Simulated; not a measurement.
**CH4FOSn radical: single points with varied inputs**

How do the results and run time of CH4FOSn radical respond when the settings are drawn wide?

Computed with an electronic-structure code, Gaussian basis. Level: the settings change from run to run.

### 1 The relaxed structure

The geometry comes from an earlier relaxation with PBE0-D4 in a triple-zeta def2 set; it is a stationary point, not always the lowest conformer. Sn takes a core potential in def2 sets; no spin-orbit term is included.

8 atoms, charge 0, spin multiplicity 2.

Atoms are counted from 1 here; the program's logs count them from 0.

Bond lengths: C1–O2 1.408 Å, C1–H5 1.096 Å, C1–H6 1.095 Å, C1–H7 1.094 Å, O2–Sn3 1.962 Å, Sn3–F4 1.936 Å, Sn3–H8 1.743 Å. Angles: O2–C1–H5 111.4°, O2–C1–H6 112.6°, O2–C1–H7 107.7°, H5–C1–H6 108.7°, H5–C1–H7 107.8°, H6–C1–H7 108.3°, C1–O2–Sn3 123.3°, O2–Sn3–F4 101.9°, O2–Sn3–H8 104.6°, F4–Sn3–H8 105.8°.

### 2 PBEsol/def2-SVPD

This run has multiplicity 4, a point charge of 1.00 e beside it, D3(BJ) with three-body dispersion.

in.yaml reads:

```yaml
crystal:
  periodic: [false, false, false]
  atoms:
    - {symbol: C, position_ang: [-0.766842, 0.681885, -0.719585]}
    - {symbol: O, position_ang: [-0.525094, -0.614152, -0.224241]}
    - {symbol: Sn, position_ang: [1.227179, -1.207644, 0.429407]}
    - {symbol: F, position_ang: [1.861490, 0.366629, 1.361360]}
    - {symbol: H, position_ang: [-0.483091, 0.767023, -1.775202]}
    - {symbol: H, position_ang: [-0.239540, 1.455055, -0.150701]}
    - {symbol: H, position_ang: [-1.841641, 0.872276, -0.644882]}
    - {symbol: H, position_ang: [0.859639, -2.378173, 1.667943]}
basis:
  gaussian: {orbitals: def2-SVPD, point_charges: [{charge: 1.00, position_ang: [5.100, 0.949, -0.871]}]}
magnetization: {spin_polarized: true, initial_magnetization: 3}
hamiltonian: {xc: {name: PBEsol}, dispersion: d3bjatm}
```

The run is started by

```sh
$ dft run in.yaml --threads 4 --pin off --events-out ev --progress --plain --max-ram 10444MiB
```

Log:

```text
Functional definition: PBEsol
  name "PBEsol"
  cite "Perdew et al., Phys. Rev. Lett. 100, 136406 (2008) doi:10.1103/PhysRevLett.100.136406"
  cite "Perdew, Burke & Ernzerhof, Phys. Rev. Lett. 77, 3865 (1996) doi:10.1103/PhysRevLett.77.3865"
  parent pbesol
  exchange = pbesol_x
  correlation = pbesol_c
1148 factors; their error is unknown
mean field evaluation 1: about -11644.1466 eV, gradient 5.0e1 eV
mean field evaluation 2: about -11509.1442 eV, gradient 1.6e2 eV
mean field evaluation 4: about -11646.9187 eV, gradient 4.5e1 eV
mean field evaluation 8: about -11651.5369 eV, gradient 2.6e1 eV
mean field evaluation 16: about -11655.8138 eV, gradient 1.7e-1 eV
mean field evaluation 32: about -11655.1246 eV, gradient 5.3e0 eV
mean field evaluation 64: about -11655.7334 eV, gradient 9.5e-1 eV
mean field evaluation 96: about -11655.3772 eV, gradient 1.4e0 eV
mean field -11655.77565831 eV, -428.3418548746 hartree, gradient 1.2e-6 eV, S^2 3.754011; 10 other end points of the search recorded, 0 dependent functions left out
reference -11655.77571992 eV, -428.3418571386 hartree; 26, 23 occupied and 104, 107 virtual orbitals, 1148 factors
Total energy: -11655.83035487 eV, -428.3438649357 hartree
```

Run time: 13 s. Hardware: 4 threads of Arm Neoverse V2, shared host; peak memory 0.36 GiB.

⟨S²⟩ 3.754.

### 3 wB97M-V/def2-mTZVPP

Set apart from the defaults: coordinates scaled by 1.05, high accuracy.

in.yaml reads:

```yaml
crystal:
  periodic: [false, false, false]
  atoms:
    - {symbol: C, position_ang: [-0.805184, 0.715979, -0.755564]}
    - {symbol: O, position_ang: [-0.551348, -0.644859, -0.235453]}
    - {symbol: Sn, position_ang: [1.288538, -1.268027, 0.450878]}
    - {symbol: F, position_ang: [1.954565, 0.384960, 1.429429]}
    - {symbol: H, position_ang: [-0.507246, 0.805374, -1.863962]}
    - {symbol: H, position_ang: [-0.251517, 1.527808, -0.158236]}
    - {symbol: H, position_ang: [-1.933723, 0.915890, -0.677126]}
    - {symbol: H, position_ang: [0.902621, -2.497081, 1.751340]}
basis:
  gaussian: {orbitals: def2-mTZVPP}
magnetization: {spin_polarized: true, initial_magnetization: 1}
hamiltonian: {xc: {name: wB97M-V}}
accuracy: high
output: {forces: true}
```

The command is unchanged.

Log (excerpt; [...] marks lines left out):

```text
Functional definition: wB97M-V
  name "wB97M-V"
  cite "Mardirossian & Head-Gordon, J. Chem. Phys. 144, 214110 (2016) doi:10.1063/1.4952647"
  cite "Becke, J. Chem. Phys. 107, 8554 (1997) doi:10.1063/1.475007"
  cite "Vydrov & Van Voorhis, J. Chem. Phys. 133, 244103 (2010) doi:10.1063/1.3521275"
  # Of w^i u^j: cxij and so on, Table III.
[...]
  gx(w, u) = 1 - cx + cx01*u + cx10*w
  gss(w, u) = css00 + css04*u^4 + css10*w + css20*w^2 + css43*w^4*u^3
  gos(w, u) = cos00 + cos10*w + (cos20 + cos21*u)*w^2 + (cos60 + cos61*u)*w^6
[...]
      + integral(e_c_pw_mod_opposite_spin*gos(b97_w_opposite, b97_u_opposite)) + vv10(b, c)
2661 factors; integrals over basis functions are off by at most 3.8e-9 eV
450 factors; integrals over basis functions are off by at most 1.9e-9 eV
[...]
mean field -11696.12797316 eV, -429.8247750932 hartree, gradient 4.9e-8 eV, S^2 0.759754; 0 other end points of the search recorded, 0 dependent functions left out
[...]
reference -11696.12797879 eV, -429.8247753003 hartree; 25, 24 occupied and 98, 99 virtual orbitals, 2661 factors
Total energy: -11696.12797879 eV, -429.8247753003 hartree
Atom 0 at    -0.805184     0.715979    -0.755564 Å, force     0.032717     0.186549    -0.053301 eV/Å
Atom 1 at    -0.551348    -0.644859    -0.235453 Å, force     0.757360     1.151058    -0.192215 eV/Å
Atom 2 at     1.288538    -1.268027     0.450878 Å, force    -1.023234     1.101003     0.778693 eV/Å
Atom 3 at     1.954565     0.384960     1.429429 Å, force    -0.443557    -1.140766    -0.659138 eV/Å
Atom 4 at    -0.507246     0.805374    -1.863962 Å, force    -0.391400    -0.241481     1.625654 eV/Å
Atom 5 at    -0.251517     1.527808    -0.158236 Å, force    -0.756404    -1.270072    -0.797020 eV/Å
Atom 6 at    -1.933723     0.915890    -0.677126 Å, force     1.646758    -0.428825    -0.049895 eV/Å
Atom 7 at     0.902621    -2.497081     1.751340 Å, force     0.177761     0.642534    -0.652778 eV/Å
Dipole moment:     0.068698    -0.359271    -0.331682 e Å
```

It took 50 s on 4 threads of Arm Neoverse V2, shared host; peak memory 1.5 GiB.

Largest force 1.702 eV/Å, dipole 2.37 D, ⟨S²⟩ 0.760.

### 4 PBEsol/ANO-RCC-VTZP

Options: charge +1, multiplicity 1, atoms shaken by 0.03 Å, D4 dispersion.

in.yaml reads:

```yaml
crystal:
  periodic: [false, false, false]
  atoms:
    - {symbol: C, position_ang: [-0.769542, 0.674110, -0.643676]}
    - {symbol: O, position_ang: [-0.462006, -0.619308, -0.192940]}
    - {symbol: Sn, position_ang: [1.199143, -1.219403, 0.418311]}
    - {symbol: F, position_ang: [1.854769, 0.428688, 1.403840]}
    - {symbol: H, position_ang: [-0.527771, 0.808852, -1.792374]}
    - {symbol: H, position_ang: [-0.267368, 1.464680, -0.164109]}
    - {symbol: H, position_ang: [-1.806787, 0.857327, -0.680978]}
    - {symbol: H, position_ang: [0.893170, -2.354907, 1.698137]}
basis:
  gaussian: {orbitals: ANO-RCC-VTZP}
total_charge: 1
hamiltonian: {xc: {name: PBEsol}, dispersion: d4}
```

Same command.

Log:

```text
Functional definition: PBEsol
  name "PBEsol"
  cite "Perdew et al., Phys. Rev. Lett. 100, 136406 (2008) doi:10.1103/PhysRevLett.100.136406"
  cite "Perdew, Burke & Ernzerhof, Phys. Rev. Lett. 77, 3865 (1996) doi:10.1103/PhysRevLett.77.3865"
  parent pbesol
  exchange = pbesol_x
  correlation = pbesol_c
1518 factors; their error is unknown
mean field evaluation 1: about -173791.6023 eV, gradient 1.2e2 eV
mean field evaluation 2: about -173422.8012 eV, gradient 3.7e2 eV
mean field evaluation 4: about -173775.0774 eV, gradient 1.4e2 eV
mean field evaluation 8: about -173820.7782 eV, gradient 2.7e0 eV
mean field evaluation 16: about -173820.7594 eV, gradient 2.1e-3 eV
mean field -173820.75935494 eV, -6387.7950863516 hartree, gradient 4.1e-5 eV, S^2 0.000000; 1 other end points of the search recorded, 0 dependent functions left out
reference -173820.75947144 eV, -6387.7950906330 hartree; 38, 38 occupied and 176, 176 virtual orbitals, 1518 factors
Total energy: -173820.79907329 eV, -6387.7965459741 hartree
Relativity: scalar
```

It took 4.6 s on 4 threads of Arm Neoverse V2, shared host; peak memory 0.4 GiB.

### 5 wPBEh/def2-TZVPD

Set apart from the defaults: restricted open-shell orbitals, finite nuclei.

in.yaml reads:

```yaml
crystal:
  periodic: [false, false, false]
  atoms:
    - {symbol: C, position_ang: [-0.766842, 0.681885, -0.719585]}
    - {symbol: O, position_ang: [-0.525094, -0.614152, -0.224241]}
    - {symbol: Sn, position_ang: [1.227179, -1.207644, 0.429407]}
    - {symbol: F, position_ang: [1.861490, 0.366629, 1.361360]}
    - {symbol: H, position_ang: [-0.483091, 0.767023, -1.775202]}
    - {symbol: H, position_ang: [-0.239540, 1.455055, -0.150701]}
    - {symbol: H, position_ang: [-1.841641, 0.872276, -0.644882]}
    - {symbol: H, position_ang: [0.859639, -2.378173, 1.667943]}
basis:
  gaussian: {orbitals: def2-TZVPD, nuclear_model: gaussian}
magnetization: {spin_polarized: false, initial_magnetization: 1}
hamiltonian: {xc: {name: wPBEh}}
```

The command is unchanged.

Log (excerpt; [...] marks lines left out):

```text
Functional definition: wPBEh
  name "wPBEh"
  cite "Heyd, Scuseria & Ernzerhof, J. Chem. Phys. 118, 8207 (2003) doi:10.1063/1.1564060"
  cite "Krukau, Vydrov, Izmaylov & Scuseria, J. Chem. Phys. 125, 224106 (2006) doi:10.1063/1.2404663"
  cite "Heyd & Scuseria, J. Chem. Phys. 120, 7274 (2004) doi:10.1063/1.1668634"
  cite "Ernzerhof & Perdew, J. Chem. Phys. 109, 3313 (1998) doi:10.1063/1.476928"
  cite "Perdew, Burke & Ernzerhof, Phys. Rev. Lett. 77, 3865 (1996) doi:10.1103/PhysRevLett.77.3865"
  parent pbe
[...]
1247 factors; their error is unknown
131 factors; integrals over basis functions are off by at most 2.1e-6 eV
[...]
mean field -11694.73227668 eV, -429.7734841936 hartree, gradient 3.0e-5 eV, S^2 0.750000; 0 other end points of the search recorded, 0 dependent functions left out
reference -11694.73233473 eV, -429.7734863271 hartree; 25, 24 occupied and 184, 185 virtual orbitals, 1247 factors
Total energy: -11694.73233473 eV, -429.7734863271 hartree
```

Run time: 7.5 s. Hardware: 4 threads of Arm Neoverse V2, shared host; peak memory 0.89 GiB.

### 6 B3LYP/def2-mTZVPP

This run has atoms shaken by 0.08 Å, D3(BJ) with three-body dispersion, the search for lower states set to light.

in.yaml reads:

```yaml
crystal:
  periodic: [false, false, false]
  atoms:
    - {symbol: C, position_ang: [-0.829277, 0.587504, -0.585573]}
    - {symbol: O, position_ang: [-0.521072, -0.598914, -0.195006]}
    - {symbol: Sn, position_ang: [1.332798, -1.153397, 0.406980]}
    - {symbol: F, position_ang: [1.835783, 0.284206, 1.410959]}
    - {symbol: H, position_ang: [-0.496047, 0.740104, -1.610816]}
    - {symbol: H, position_ang: [-0.182599, 1.487982, -0.196048]}
    - {symbol: H, position_ang: [-1.852100, 0.811565, -0.530506]}
    - {symbol: H, position_ang: [0.879845, -2.461052, 1.649609]}
basis:
  gaussian: {orbitals: def2-mTZVPP}
magnetization: {spin_polarized: true, initial_magnetization: 1}
hamiltonian: {xc: {name: B3LYP}, dispersion: d3bjatm}
scf: {lower_state_search: light}
output: {forces: true}
```

Launched as before.

Log (excerpt; [...] marks lines left out):

```text
Functional definition: B3LYP
  name "B3LYP"
  cite "Stephens, Devlin, Chabalowski & Frisch, J. Phys. Chem. 98, 11623 (1994) doi:10.1021/j100096a001"
  cite "Becke, Phys. Rev. A 38, 3098 (1988) doi:10.1103/PhysRevA.38.3098"
  cite "Lee, Yang & Parr, Phys. Rev. B 37, 785 (1988) doi:10.1103/PhysRevB.37.785"
  cite "Vosko, Wilk & Nusair, Can. J. Phys. 58, 1200 (1980) doi:10.1139/p80-159"
[...]
1220 factors; integrals over basis functions are off by at most 1.4e-3 eV
[...]
mean field -11701.09132030 eV, -430.0071747363 hartree, gradient 5.3e-5 eV, S^2 0.757594; 0 other end points of the search recorded, 0 dependent functions left out
[...]
reference -11701.09158218 eV, -430.0071843604 hartree; 25, 24 occupied and 98, 99 virtual orbitals, 1220 factors
Total energy: -11701.33690551 eV, -430.0161998266 hartree
Atom 0 at    -0.829277     0.587504    -0.585573 Å, force     2.402624     5.895200    -2.128039 eV/Å
Atom 1 at    -0.521072    -0.598914    -0.195006 Å, force     1.243967    -4.791803     2.296455 eV/Å
Atom 2 at     1.332798    -1.153397     0.406980 Å, force    -1.482725    -3.923073    -1.640269 eV/Å
Atom 3 at     1.835783     0.284206     1.410959 Å, force     1.138812     3.258627     2.217837 eV/Å
Atom 4 at    -0.496047     0.740104    -1.610816 Å, force    -0.611352    -0.082853    -1.074490 eV/Å
Atom 5 at    -0.182599     1.487982    -0.196048 Å, force    -1.250171    -1.264018     0.594127 eV/Å
Atom 6 at    -1.852100     0.811565    -0.530506 Å, force    -1.676054     0.359817     0.286916 eV/Å
Atom 7 at     0.879845    -2.461052     1.649609 Å, force     0.234900     0.548103    -0.552535 eV/Å
Dipole moment:     0.168996    -0.225341    -0.259154 e Å
```

Wall time 2.6 s (4 threads of Arm Neoverse V2, shared host); peak memory 0.35 GiB.

Largest force 6.712 eV/Å, dipole 1.84 D, ⟨S²⟩ 0.758.

### 7 B97M-V/def2-mTZVPP

This run has restricted open-shell orbitals, atoms shaken by 0.08 Å.

in.yaml reads:

```yaml
crystal:
  periodic: [false, false, false]
  atoms:
    - {symbol: C, position_ang: [-0.750199, 0.689083, -0.720307]}
    - {symbol: O, position_ang: [-0.579007, -0.587956, -0.188058]}
    - {symbol: Sn, position_ang: [1.185663, -1.294207, 0.311616]}
    - {symbol: F, position_ang: [1.667323, 0.190128, 1.375850]}
    - {symbol: H, position_ang: [-0.476000, 0.778044, -1.751401]}
    - {symbol: H, position_ang: [-0.069326, 1.454287, -0.050220]}
    - {symbol: H, position_ang: [-1.782070, 0.908144, -0.653158]}
    - {symbol: H, position_ang: [0.943853, -2.266639, 1.840298]}
basis:
  gaussian: {orbitals: def2-mTZVPP}
magnetization: {spin_polarized: false, initial_magnetization: 1}
hamiltonian: {xc: {name: B97M-V}}
```

Same command.

Log (excerpt; [...] marks lines left out):

```text
Functional definition: B97M-V
  name "B97M-V"
  cite "Mardirossian & Head-Gordon, J. Chem. Phys. 142, 074111 (2015) doi:10.1063/1.4907719"
  cite "Becke, J. Chem. Phys. 107, 8554 (1997) doi:10.1063/1.475007"
  cite "Vydrov & Van Voorhis, J. Chem. Phys. 133, 244103 (2010) doi:10.1063/1.3521275"
  # Of w^i u^j: cxij and so on, Table III.
[...]
  gx(w, u) = cx00 + cx01*u + cx02*u^2 + (cx10 + cx11*u)*w
  gss(w, u) = css00 + css02*u^2 + css10*w + (css32*w^3 + css42*w^4)*u^2
  gos(w, u) = cos00 + cos01*u + cos03*u^3 + cos10*w + cos32*w^3*u^2
[...]
      + integral(e_c_pw_mod_opposite_spin*gos(b97_w_opposite, b97_u_opposite)) + vv10(b, c)
1096 factors; their error is unknown
[...]
mean field -11697.76371537 eV, -429.8848875107 hartree, gradient 1.2e-5 eV, S^2 0.750000; 1 other end points of the search recorded, 0 dependent functions left out
reference -11697.76378630 eV, -429.8848901174 hartree; 25, 24 occupied and 98, 99 virtual orbitals, 1096 factors
Total energy: -11697.76378630 eV, -429.8848901174 hartree
```

Run time: 9.5 s. Hardware: 4 threads of Arm Neoverse V2, shared host; peak memory 0.39 GiB.

### 8 BLYP/def2-TZVPP

Options: multiplicity 4, coordinates scaled by 1.05, finite nuclei, D3(BJ) with three-body dispersion.

in.yaml reads:

```yaml
crystal:
  periodic: [false, false, false]
  atoms:
    - {symbol: C, position_ang: [-0.805184, 0.715979, -0.755564]}
    - {symbol: O, position_ang: [-0.551348, -0.644859, -0.235453]}
    - {symbol: Sn, position_ang: [1.288538, -1.268027, 0.450878]}
    - {symbol: F, position_ang: [1.954565, 0.384960, 1.429429]}
    - {symbol: H, position_ang: [-0.507246, 0.805374, -1.863962]}
    - {symbol: H, position_ang: [-0.251517, 1.527808, -0.158236]}
    - {symbol: H, position_ang: [-1.933723, 0.915890, -0.677126]}
    - {symbol: H, position_ang: [0.902621, -2.497081, 1.751340]}
basis:
  gaussian: {orbitals: def2-TZVPP, nuclear_model: gaussian}
magnetization: {spin_polarized: true, initial_magnetization: 3}
hamiltonian: {xc: {name: BLYP}, dispersion: d3bjatm}
```

Same command.

Log (excerpt; [...] marks lines left out):

```text
Functional definition: BLYP
  name "BLYP"
  cite "Becke, Phys. Rev. A 38, 3098 (1988) doi:10.1103/PhysRevA.38.3098"
  cite "Lee, Yang & Parr, Phys. Rev. B 37, 785 (1988) doi:10.1103/PhysRevB.37.785"
[...]
1111 factors; their error is unknown
[...]
mean field -11692.28324805 eV, -429.6834840515 hartree, gradient 4.2e-6 eV, S^2 3.755540; 10 other end points of the search recorded, 0 dependent functions left out
reference -11692.28361631 eV, -429.6834975851 hartree; 26, 23 occupied and 173, 176 virtual orbitals, 1111 factors
Total energy: -11692.56556906 eV, -429.6938591573 hartree
```

It took 15 s on 4 threads of Arm Neoverse V2, shared host; peak memory 0.56 GiB.

⟨S²⟩ 3.756.

### 9 All runs side by side

```csv
level,charge,multiplicity,geometry,functions,energy (eV),time
PBEsol/def2-SVPD,0,4,"relaxed, point charge",130,-11655.830,13 s
wB97M-V/def2-mTZVPP,0,2,scaled,123,-11696.128,50 s
PBEsol/ANO-RCC-VTZP,1,1,shaken,214,-173820.799,4.6 s
wPBEh/def2-TZVPD,0,2,relaxed,209,-11694.732,7.5 s
B3LYP/def2-mTZVPP,0,2,shaken,123,-11701.337,2.6 s
B97M-V/def2-mTZVPP,0,2,shaken,123,-11697.764,9.5 s
BLYP/def2-TZVPP,0,4,scaled,199,-11692.566,15 s
```

### 10 What came out

| quantity | value |
| --- | --- |
| runs | 7 |
| quickest | B3LYP/def2-mTZVPP, 2.6 s |
| slowest | wB97M-V/def2-mTZVPP, 50 s |

What this shows: The runs differ in state or geometry as well as level, so their energies can't be set against each other. wB97M-V/def2-mTZVPP took 19 times as long as B3LYP/def2-mTZVPP. The jobs differ in tasks and options as well as level.
